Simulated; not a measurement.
# CdTe: response to strain

Aim: deform CdTe (zz strain of +3 %) and compute stress, forces and field gradients with LAPW, PAW and all-electron datasets made for the crystal.

Computed with an electronic-structure code (DFT PBE, scalar-relativistic, unless a step's input says otherwise).

## Step 1: The system as given

It takes space group Cmcm (No. 63, orthorhombic). Conventional cell: a = 6.131 Å, b = 6.189 Å, c = 6.091 Å, α = 90.00°, β = 90.00°, γ = 90.00°. Cd (site symmetry m2m) has 6 Te at 3.03 to 3.16 Å as nearest neighbours. Around Te (site symmetry m2m) lie 6 Cd at 3.03 to 3.16 Å.

As a file:

```
Cd Te
1.0
     3.06529   -3.09461    0.00000
     3.06529    3.09461    0.00000
     0.00000    0.00000    6.09065
Cd Te
2 2
Direct
  0.27703 0.72297 0.75000
  0.72297 0.27703 0.25000
  0.76614 0.23386 0.75000
  0.23386 0.76614 0.25000
```

Atoms are numbered in the order of the input: Cd1, Cd2, Te3, Te4.

## Step 2: After the deformation

Space group Cmcm before, Cmcm after.

## Step 3: Full-potential LAPW

File input.yaml:

```yaml
crystal:
  lattice:
    - [3.065291, -3.094609, 0.0]
    - [3.065291, 3.094609, 0.0]
    - [0.0, 0.0, 6.27337156]
  atoms:
    - { symbol: Cd, position: [0.27703, 0.72297, 0.75] }
    - { symbol: Cd, position: [0.72297, 0.27703, 0.25] }
    - { symbol: Te, position: [0.766137, 0.233863, 0.75] }
    - { symbol: Te, position: [0.233863, 0.766137, 0.25] }
kpoints:
  mp_grid: { grid: [9, 9, 6] }
  band_path:
    path:
      - [0.0, 0.0, 0.0]
      - [-0.5, 0.5, 0.0]
      - [-0.4952854913, 0.5047145087, 0.0]
      - [0.4952854913, 0.4952854913, 0.0]
      - [0.0, 0.0, 0.0]
      - [0.0, 0.0, 0.5]
      - [0.4952854913, 0.4952854913, 0.5]
      - [-0.4952854913, 0.5047145087, 0.5]
      - [-0.5, 0.5, 0.5]
    npoints: 5
scf:
  occupations: { method: fermi_dirac, width: 0.05 }
hamiltonian:
  xc: pbe
  pseudopotentials: { kind: all_electron, lapw: { basis_error: 0.001 } }
output:
  forces: true
  stress: true
  eigenvalues: true
```

On the command line:

```sh
dft run input.yaml --threads 1 --pin off --max-ram 4096MiB --backend cpu --events-out ev --progress --plain --runs-dir out
```

Output:

```text
LAPW: plane waves up to 7.400 Å⁻¹, error target 1.0e-3 eV per atom; small_component_spin mean_spin; Cd in spheres of 1.533 Å, 20 of its electrons in bands, Dirac shells []; Te in spheres of 1.494 Å, 24 of its electrons in bands, Dirac shells []
Engine: dft
Pseudopotentials: kind: all_electron
Pseudopotential: Cd, LAPW, valence charge 20, Koelling and Harmon's equation, gaussian nucleus
Pseudopotential: Te, LAPW, valence charge 24, Koelling and Harmon's equation, gaussian nucleus
Functional definition: PBE
  parameter kappa = 0.804
  parameter beta = 0.06672455060314922
  exchange = pbe_x(kappa = kappa, mu = beta*pi^2/3)
  correlation = pbe_c(beta = beta)
Crystal: 4 atoms, lattice volume = 119.017 Å³
Basis set: ecut = 208.6531107702538 eV, 807 PW (Γ), exchange–correlation at level 2
Bands: 53, of which v1, the nominal top of the filled ones, is band 44 counted from 1 (43 counted from 0)
Symmetry: 8 space group operations
Space group: Cmcm (ITA 63), of the structure as read, at distance tolerance 4.9e-5 Å
k-points: 100 of 486
Non-local potential: Cd, projectors of the file, none
Non-local potential: Te, projectors of the file, none
Initial density: superposition of atomic densities (chi_scale 0.1, normalization cell, long waves kept (reshape's long-wave potential 0.00 eV rms))
Initial wavefunctions: plane waves of lowest kinetic energy (no species holds an atomic orbital)
Functional: x = pbe(κ = 0.804, μ = 0.2195149727645171), c = pbe(β = 0.06672455060314922)
iter 1 solved again at ethr=1.46e-3 eV; its pass at ethr=1.00e-1 eV (dr2=1.29e0 eV) is discarded
SCF iter   1: F=—  HF=-674241.262656 eV  |F-HF|=—  |Δ(HF+E_count)|=         —  Δρ=2.11e-2  dr2=1.29e0  ethr=1.46e-3  ⟨swp⟩=2.0  Hψ=33509  notcnv=0
preconditioner: auto → LDOS  [metal: Δε(μ)=0.102 eV  Ē_g=11.056 eV  σ=0.050 eV  W_gap=0.47  n_scr=36 (ndim 8)  ℏωp=20.4 eV  f_vac=0.049  D(μ)=0.97/eV (n_scr^D=2)  β→1.0]
SCF iter   2: F=—  HF=-674240.923325 eV  |F-HF|=—  |Δ(HF+E_count)|=   3.39e-1  Δρ=8.78e-3  dr2=2.33e-1  ethr=1.46e-3  ⟨swp⟩=3.0  Hψ=16733  notcnv=0
iter 3 solved again at ethr=9.98e-7 eV; its pass at ethr=2.64e-4 eV (dr2=8.78e-4 eV) is discarded
SCF iter   3: F=—  HF=-674240.733339 eV  |F-HF|=—  |Δ(HF+E_count)|=   1.90e-1  Δρ=9.61e-4  dr2=8.87e-4  ethr=9.98e-7  ⟨swp⟩=2.7  Hψ=27270  notcnv=0
SCF iter   4: F=—  HF=-674240.722609 eV  |F-HF|=—  |Δ(HF+E_count)|=   1.07e-2  Δρ=5.18e-4  dr2=1.78e-4  ethr=9.98e-7  ⟨swp⟩=3.0  Hψ=16626  notcnv=0
SCF iter   5: F=—  HF=-674240.722800 eV  |F-HF|=—  |Δ(HF+E_count)|=   1.91e-4  Δρ=1.31e-4  dr2=1.31e-5  ethr=2.02e-7  ⟨swp⟩=3.0  Hψ=16103  notcnv=0
SCF iter   6: F=—  HF=-674240.722789 eV  |F-HF|=—  |Δ(HF+E_count)|=   1.14e-5  Δρ=4.27e-5  dr2=9.81e-7  ethr=1.48e-8  ⟨swp⟩=3.0  Hψ=16052  notcnv=0
SCF iter   7: F=-674240.722792 eV  HF=-674240.722792 eV  |F-HF|=1.39e-7  |Δ(HF+E_count)|=   3.45e-6  Δρ=7.92e-6  dr2=3.62e-8  ethr=1.12e-9  ⟨swp⟩=3.0  Hψ=16254  notcnv=0
SCF 1 converged in 7 iterations: F = -674240.722792 eV  dr2 = 3.62e-8
NSCF: frozen V_eff on 41 k-points
SCF converged after 7 iterations
Free energy (F): -674240.722792 eV
Harris-Foulkes:  -674240.722792 eV  (|F-HF|=1.39e-7)
Internal energy: -674240.707123 eV  (E = F + TS)
E sigma→0 (E₀):  -674240.714958 eV
Entropy (-TS):   -0.015669 eV (-3.917 meV/atom)
Fermi energy:    10.887243 eV
--- Per-component energies (eV) ---
  E_band       = -3103.141973
  E_kinetic    = 709459.104083
  E_xc         = -18000.937800
  E_electrostatic = -1365698.873406  (all electrons and nuclei)
  E_smearing   = -0.015669  (= −TS)
  E_closure    = 0.000000  (closes the sum)
  E_atoms      = -674231.864788  (free atoms, spherical and without spin; not in F)
  Σ components = -674240.722792   (vs F -674240.722792, Δ=0.00e0)
  Basis errors (estimates in eV, not in F): energy 3.6e-4 per atom: plane waves 3.4e-4 (1.9e-4 summed), levels above the bands 1.4e-66, relativity 4.6e-8, radial functions 1.4e-5, core shells 2.6e-8; eigenvalues (radial functions only) 2.2e-6; not estimated: angular momenta, meshes, grids; target (lapw.basis_error) 1.0e-3; muffin-tin radii Cd 1.533 Å, Te 1.494 Å
--- Forces (eV/Å), atoms counted from 1 ---
  atom   1  Cd     0.00000000     0.05550633     0.00000000
  atom   2  Cd     0.00000000    -0.05550633    -0.00000000
  atom   3  Te     0.00000000     0.05690246     0.00000000
  atom   4  Te     0.00000000    -0.05690246    -0.00000000
  max |Σ_I F_I| component: 0.00e0 eV/Å
--- Stress (GPa, compression-positive) ---
       -1.131059      -0.000000      -0.000000
       -0.000000      -1.273965      -0.000000
       -0.000000      -0.000000      -1.991015
  P = ⅓ Tr σ = -1.4653 GPa (-14.653 kbar)
--- Band table (eV; the first three rows and the last of 100) ---
  k-point 0: bands = ["-147.8446", "-147.8446", "-97.8881", "-97.8881", "-97.8853", "-97.8853", "-97.8719", "-97.8719", "-91.3549", "-91.3549", "-52.4177", "-52.4176", "-52.4175", "-52.4174", "-52.4146", "-52.4144", "-25.2200", "-25.2194", "-25.2162", "-25.2158", "-25.2038", "-25.2023", "-25.2015", "-25.2012", "-25.2011", "-25.1997", "-0.4150", "0.3163", "2.6759", "2.6945", "2.7165", "2.7249", "2.7319", "2.7422", "2.7470", "2.8430", "2.8462", "3.3879", "7.1257", "9.0202", "9.0567", "9.7485", "10.3962", "10.4948", "10.6211", "11.0497", "15.3205", "17.8964", "17.9367", "18.0685", "18.2253", "18.6225", "18.7736"]
  k-point 1: bands = ["-147.8446", "-147.8446", "-97.8881", "-97.8881", "-97.8853", "-97.8853", "-97.8719", "-97.8719", "-91.3549", "-91.3549", "-52.4177", "-52.4176", "-52.4175", "-52.4174", "-52.4146", "-52.4144", "-25.2199", "-25.2194", "-25.2162", "-25.2159", "-25.2037", "-25.2024", "-25.2015", "-25.2011", "-25.2011", "-25.1998", "-0.3532", "0.2906", "2.6783", "2.6936", "2.7052", "2.7209", "2.7265", "2.7512", "2.7529", "2.8357", "2.8396", "3.2323", "7.3096", "9.1027", "9.1396", "9.7197", "10.0467", "10.2915", "10.3985", "12.1283", "15.4042", "16.9335", "17.4085", "17.7607", "17.9699", "19.0549", "19.2506"]
  k-point 2: bands = ["-147.8446", "-147.8446", "-97.8881", "-97.8881", "-97.8853", "-97.8853", "-97.8719", "-97.8719", "-91.3549", "-91.3549", "-52.4176", "-52.4176", "-52.4175", "-52.4174", "-52.4146", "-52.4145", "-25.2198", "-25.2195", "-25.2161", "-25.2159", "-25.2034", "-25.2027", "-25.2014", "-25.2011", "-25.2008", "-25.2001", "-0.1876", "0.1972", "2.6853", "2.6856", "2.7046", "2.7104", "2.7190", "2.7691", "2.7696", "2.8165", "2.8204", "2.9409", "7.7131", "8.8626", "9.3336", "9.3802", "10.0167", "10.0769", "10.9888", "13.0804", "15.5873", "15.6570", "16.6773", "17.5456", "18.0604", "18.4367", "18.7981"]
  k-point 99: bands = ["-147.8446", "-147.8446", "-97.8881", "-97.8881", "-97.8853", "-97.8853", "-97.8719", "-97.8719", "-91.3549", "-91.3549", "-52.4177", "-52.4177", "-52.4175", "-52.4175", "-52.4145", "-52.4145", "-25.2202", "-25.2202", "-25.2142", "-25.2142", "-25.2033", "-25.2033", "-25.2008", "-25.2008", "-25.2004", "-25.2004", "0.4448", "0.4448", "2.6680", "2.6680", "2.7540", "2.7540", "2.7575", "2.7575", "2.8374", "2.8374", "3.2726", "3.2726", "7.3461", "7.3461", "7.9228", "7.9228", "8.4690", "8.4690", "12.9233", "12.9233", "15.4181", "15.4181", "17.5224", "17.5224", "17.6842", "17.6842", "20.6165"]
```

It took 66 s on 1 thread of Intel Xeon Platinum 8488C (Sapphire Rapids), shared host; peak memory 0.94 GiB.

Read from it: pressure -1.47 GPa; no gap; largest force 0.057 eV/Å.

## Step 4: Frozen-core PAW

File input.yaml:

```yaml
crystal:
  lattice:
    - [3.065291, -3.094609, 0.0]
    - [3.065291, 3.094609, 0.0]
    - [0.0, 0.0, 6.27337156]
  atoms:
    - { symbol: Cd, position: [0.27703, 0.72297, 0.75] }
    - { symbol: Cd, position: [0.72297, 0.27703, 0.25] }
    - { symbol: Te, position: [0.766137, 0.233863, 0.75] }
    - { symbol: Te, position: [0.233863, 0.766137, 0.25] }
kpoints:
  mp_grid: { grid: [9, 9, 6] }
scf:
  occupations: { method: fermi_dirac, width: 0.05 }
hamiltonian:
  xc: pbe
  pseudopotentials: { kind: paw }
output:
  forces: true
  stress: true
  eigenvalues: true
  efg: { contact_densities: true }
  write_density: true
  write_potential: true
  elf: true
  volumetric_format: npy
```

On the command line:

```sh
dft run input.yaml --threads 1 --pin off --max-ram 4096MiB --backend cpu --events-out ev --progress --plain --runs-dir out
```

Output:

```text
Cd, Te: output.efg is read without spin–orbit coupling, which moves field gradients at and beside such atoms by some per cent and up to a factor of two; PAW files take it under magnetization.noncollinear and magnetization.spin_orbit
Engine: dft
Pseudopotentials: kind: paw
Pseudopotential: Cd, paw, valence charge 20, recommended cutoff 420 eV (normal)
Pseudopotential: Te, paw, valence charge 16, recommended cutoff 420 eV (normal)
Functional definition: PBE
  parameter kappa = 0.804
  parameter beta = 0.06672455060314922
  exchange = pbe_x(kappa = kappa, mu = beta*pi^2/3)
  correlation = pbe_c(beta = beta)
Crystal: 4 atoms, lattice volume = 119.017 Å³
Basis set: ecut = 420 eV, 2337 PW (Γ), exchange–correlation on 60×60×90 points (8 copies of the dense FFT grid, shifted against one another)
Bands: 44, of which v1, the nominal top of the filled ones, is band 36 counted from 1 (35 counted from 0)
Symmetry: 8 space group operations
Space group: Cmcm (ITA 63), of the structure as read, at distance tolerance 4.9e-5 Å
k-points: 100 of 486
Non-local potential: Cd, projectors of the file, l = 0: 3, l = 1: 2, l = 2: 2, l = 3: 1
Non-local potential: Te, projectors of the file, l = 0: 2, l = 1: 2, l = 2: 2, l = 3: 2
PAW form: soft (Blöchl's): semilocal exchange-correlation on the pseudo side does not see the compensation charge
PAW one-centre angular grid: Cd, 590 points (default); XC on 64 Gauss nodes
PAW one-centre angular grid: Te, 590 points (default); XC on 64 Gauss nodes
Initial density: superposition of atomic densities (neutral atoms: chi_scale 0, normalization atom), corrected by the library's trained network
Initial wavefunctions: pseudopotential atomic-orbital guess
Functional: x = pbe(κ = 0.804, μ = 0.2195149727645171), c = pbe(β = 0.06672455060314922)
SCF iter   1: F=—  HF=-30469.928580 eV  |F-HF|=—  |Δ(HF+E_count)|=         —  Δρ=1.26e-3  dr2=3.77e-3  ethr=1.77e-3  ⟨swp⟩=7.2  Hψ=17275  notcnv=0  defer=47
preconditioner: auto → LDOS  [metal: Δε(μ)=0.046 eV  Ē_g=11.183 eV  σ=0.050 eV  W_gap=0.23  n_scr=36 (ndim 8)  ℏωp=20.4 eV  f_vac=0.033  D(μ)=1.84/eV (n_scr^D=6)  β→1.0]
SCF iter   2: F=—  HF=-30469.928181 eV  |F-HF|=—  |Δ(HF+E_count)|=   3.99e-4  Δρ=3.63e-4  dr2=1.07e-4  ethr=5.23e-6  ⟨swp⟩=2.4  Hψ=7395  notcnv=0  defer=176
SCF iter   3: F=—  HF=-30469.928233 eV  |F-HF|=—  |Δ(HF+E_count)|=   5.26e-5  Δρ=2.20e-4  dr2=5.58e-5  ethr=1.49e-7  ⟨swp⟩=2.1  Hψ=7781  notcnv=0  defer=176
SCF iter   4: F=—  HF=-30469.928170 eV  |F-HF|=—  |Δ(HF+E_count)|=   6.37e-5  Δρ=5.23e-5  dr2=2.31e-6  ethr=7.75e-8  ⟨swp⟩=2.0  Hψ=7574  notcnv=0  defer=176
iter 5 did not close the SCF: its close was put off for the readings that it lacked (scf_convergence_deferred on its scf_iter line)
SCF iter   5: F=-30469.928170 eV  HF=-30469.928170 eV  |F-HF|=6.54e-8  |Δ(HF+E_count)|=   4.39e-7  Δρ=8.51e-6  dr2=5.17e-8  ethr=3.21e-9  ⟨swp⟩=2.0  Hψ=7620  notcnv=0  defer=176
SCF iter   6: F=-30469.928170 eV  HF=-30469.928170 eV  |F-HF|=1.86e-9  |Δ(HF+E_count)|=   8.60e-8  Δρ=2.95e-6  dr2=8.75e-9  ethr=7.18e-11  ⟨swp⟩=11.8  Hψ=31489  notcnv=0
SCF 1 converged in 6 iterations: F = -30469.928170 eV  dr2 = 8.75e-9
SCF converged after 6 iterations
Free energy (F): -30469.928170 eV
Harris-Foulkes:  -30469.928170 eV  (|F-HF|=1.86e-9)
Internal energy: -30469.912491 eV  (E = F + TS)
E sigma→0 (E₀):  -30469.920331 eV
Entropy (-TS):   -0.015679 eV (-3.920 meV/atom)
Fermi energy:    9.328465 eV
--- Per-component energies (eV) ---
  E_band       = -1449.302038
  E_kinetic    = 1368.229070
  E_local      = -9396.407925  (includes V_loc(G=0)·N_el)
  E_nonlocal   = -553.145949
  E_hartree    = 4811.938880
  E_xc         = -600.319806
  E_vxc        = -649.220314  (∫ρ·V_xc dr)
  E_paw        = -17492.462490  (= ΣΔE_a)
  E_vpaw       = -1842.634913  (= ΣTr[D̂ρ^β])
  E_aug_tail   = -0.000321  (compensation charges beyond the density's cutoff)
  E_ewald      = -8607.743951
  E_smearing   = -0.015679  (= −TS)
  E_closure    = 0.000000  (closes the sum)
  Σ components = -30469.928170   (vs F -30469.928170, Δ=0.00e0)
--- Forces (eV/Å), atoms counted from 1 ---
  atom   1  Cd     0.00000000     0.05552084     0.00000000
  atom   2  Cd     0.00000000    -0.05552084    -0.00000000
  atom   3  Te     0.00000000     0.05689917     0.00000000
  atom   4  Te     0.00000000    -0.05689917    -0.00000000
  max |Σ_I F_I| component: 6.94e-18 eV/Å
--- Stress (GPa, compression-positive) ---
       -1.140668       0.000000      -0.000000
        0.000000      -1.283456      -0.000000
       -0.000000      -0.000000      -2.002165
  P = ⅓ Tr σ = -1.4754 GPa (-14.754 kbar)
--- PAW observables at the nuclei: V_zz in 10²¹ V/m², potentials from the cell's mean, atoms counted from 1 ---
  atom   1  Cd V_zz =    +1.173795   η = 0.4639   by run symmetry: allowed
            electrostatic potential = -7706.239076 V   contact ρ = 1035917.137533 e/Å³
  atom   2  Cd V_zz =    +1.173795   η = 0.4639   by run symmetry: allowed
            electrostatic potential = -7706.239076 V   contact ρ = 1035917.137533 e/Å³
  atom   3  Te V_zz =    -4.672820   η = 0.2987   by run symmetry: allowed
            electrostatic potential = -8648.405518 V   contact ρ = 1468738.370389 e/Å³
  atom   4  Te V_zz =    -4.672820   η = 0.2987   by run symmetry: allowed
            electrostatic potential = -8648.405518 V   contact ρ = 1468738.370389 e/Å³
--- Band table (eV; the first three rows and the last of 100) ---
  k-point 0: bands = ["-92.9071", "-92.9071", "-53.9712", "-53.9711", "-53.9710", "-53.9709", "-53.9679", "-53.9677", "-26.7812", "-26.7806", "-26.7775", "-26.7771", "-26.7636", "-26.7622", "-26.7608", "-26.7606", "-26.7602", "-26.7593", "-1.9739", "-1.2425", "1.1197", "1.1381", "1.1602", "1.1687", "1.1755", "1.1861", "1.1909", "1.2870", "1.2901", "1.8313", "5.5669", "7.4611", "7.4977", "8.1902", "8.8371", "8.9359", "9.0628", "9.4910", "13.7628", "16.3385", "16.3793", "16.5113", "16.6617", "17.0587"]
  k-point 1: bands = ["-92.9071", "-92.9071", "-53.9712", "-53.9711", "-53.9710", "-53.9709", "-53.9679", "-53.9677", "-26.7811", "-26.7806", "-26.7775", "-26.7771", "-26.7635", "-26.7623", "-26.7607", "-26.7605", "-26.7602", "-26.7594", "-1.9122", "-1.2682", "1.1220", "1.1373", "1.1489", "1.1647", "1.1702", "1.1951", "1.1968", "1.2797", "1.2835", "1.6757", "5.7509", "7.5435", "7.5806", "8.1613", "8.4883", "8.7324", "8.8396", "10.5697", "13.8465", "15.3719", "15.8511", "16.2012", "16.4108", "17.4919"]
  k-point 2: bands = ["-92.9071", "-92.9071", "-53.9712", "-53.9711", "-53.9710", "-53.9709", "-53.9678", "-53.9677", "-26.7810", "-26.7807", "-26.7774", "-26.7772", "-26.7633", "-26.7625", "-26.7605", "-26.7603", "-26.7602", "-26.7596", "-1.7466", "-1.3617", "1.1290", "1.1293", "1.1482", "1.1542", "1.1626", "1.2130", "1.2135", "1.2605", "1.2643", "1.3843", "6.1545", "7.3043", "7.7745", "7.8213", "8.4577", "8.5180", "9.4303", "11.5218", "14.0264", "14.0993", "15.1198", "15.9847", "16.5000", "16.8748"]
  k-point 99: bands = ["-92.9071", "-92.9071", "-53.9713", "-53.9713", "-53.9711", "-53.9711", "-53.9678", "-53.9678", "-26.7814", "-26.7814", "-26.7755", "-26.7755", "-26.7631", "-26.7631", "-26.7603", "-26.7603", "-26.7596", "-26.7596", "-1.1140", "-1.1140", "1.1116", "1.1116", "1.1979", "1.1979", "1.2014", "1.2014", "1.2813", "1.2813", "1.7158", "1.7158", "5.7875", "5.7875", "6.3636", "6.3636", "6.9102", "6.9102", "11.3648", "11.3648", "13.8573", "13.8573", "15.9641", "15.9641", "16.1254", "16.1254"]
```

Wall time 21 s (1 thread of Intel Xeon Platinum 8488C (Sapphire Rapids), shared host); peak memory 0.69 GiB.

Read from it: pressure -1.48 GPa; no gap; largest force 0.057 eV/Å; Vzz Cd1 1.17 (η = 0.46), Te3 -4.67 (η = 0.30) (10²¹ V/m²).

The fields are shown in the conventional cell of this run's space group, carried over from its grid by interpolation.

Density in a lattice plane of the grid's cell (edges 6.19 and 6.27 Å, at 0.000 of the third edge), which holds Cd and Te.

Ten even steps from '0' (0.05 e/Å³) to '9' (24.88 e/Å³):
```
000000000000000000000000
000000000000000000000000
000001100000000012110000
000024420000000146631000
000136641000000269951000
000024420000000146631000
000001100000000012110000
000000000000000000000000
000000000000000000000000
000000000000000000000000
000000000000000000000000
000000000000000000000000
000001121000000000110000
000013664100000002442000
000015996200000014663100
000013664100000002442000
000001121000000000110000
000000000000000000000000
000000000000000000000000
000000000000000000000000
```
Columns run along the first of these edges and rows up along the second, over one cell in 24 and 20 even steps from the bottom left corner. Atoms in the plane (fractional): Cd at (0.72, 0.75), Cd at (0.28, 0.25), Te at (0.23, 0.75), Te at (0.77, 0.25).

ELF in the same plane.

Values, 12 rows by 12 columns:
```
0.24 0.61 0.61 0.59 0.64 0.53 0.17 0.14 0.19 0.20 0.15 0.13
0.49 0.58 0.32 0.16 0.44 0.63 0.26 0.23 0.49 0.55 0.33 0.15
0.56 0.53 0.07 0.07 0.25 0.60 0.27 0.32 0.73 0.88 0.46 0.16
0.49 0.58 0.32 0.16 0.44 0.63 0.26 0.23 0.49 0.55 0.33 0.15
0.24 0.61 0.61 0.59 0.64 0.53 0.17 0.14 0.19 0.20 0.15 0.13
0.08 0.22 0.41 0.41 0.32 0.18 0.08 0.18 0.32 0.41 0.41 0.22
0.24 0.13 0.15 0.20 0.19 0.14 0.17 0.53 0.64 0.59 0.61 0.61
0.49 0.15 0.33 0.55 0.49 0.23 0.26 0.63 0.44 0.16 0.32 0.58
0.56 0.16 0.46 0.88 0.73 0.32 0.27 0.60 0.25 0.07 0.07 0.53
0.49 0.15 0.33 0.55 0.49 0.23 0.26 0.63 0.44 0.16 0.32 0.58
0.24 0.13 0.15 0.20 0.19 0.14 0.17 0.53 0.64 0.59 0.61 0.61
0.08 0.22 0.41 0.41 0.32 0.18 0.08 0.18 0.32 0.41 0.41 0.22
```
Columns run along the first of these edges and rows up along the second, over one cell in 12 and 12 even steps from the bottom left corner. Atoms in the plane (fractional): Cd at (0.72, 0.75), Cd at (0.28, 0.25), Te at (0.23, 0.75), Te at (0.77, 0.25).

Both are smooth fields of the valence electrons: close to the nuclei they are not physical.

Maxima of ELF outside the ion cores: 0.67 on the Te–Cd line, 1.3 Å from Te; 0.67 beside Te, off the lines to its neighbours, 1.3 Å from Te.

(Part 1 of 2 ends here.)
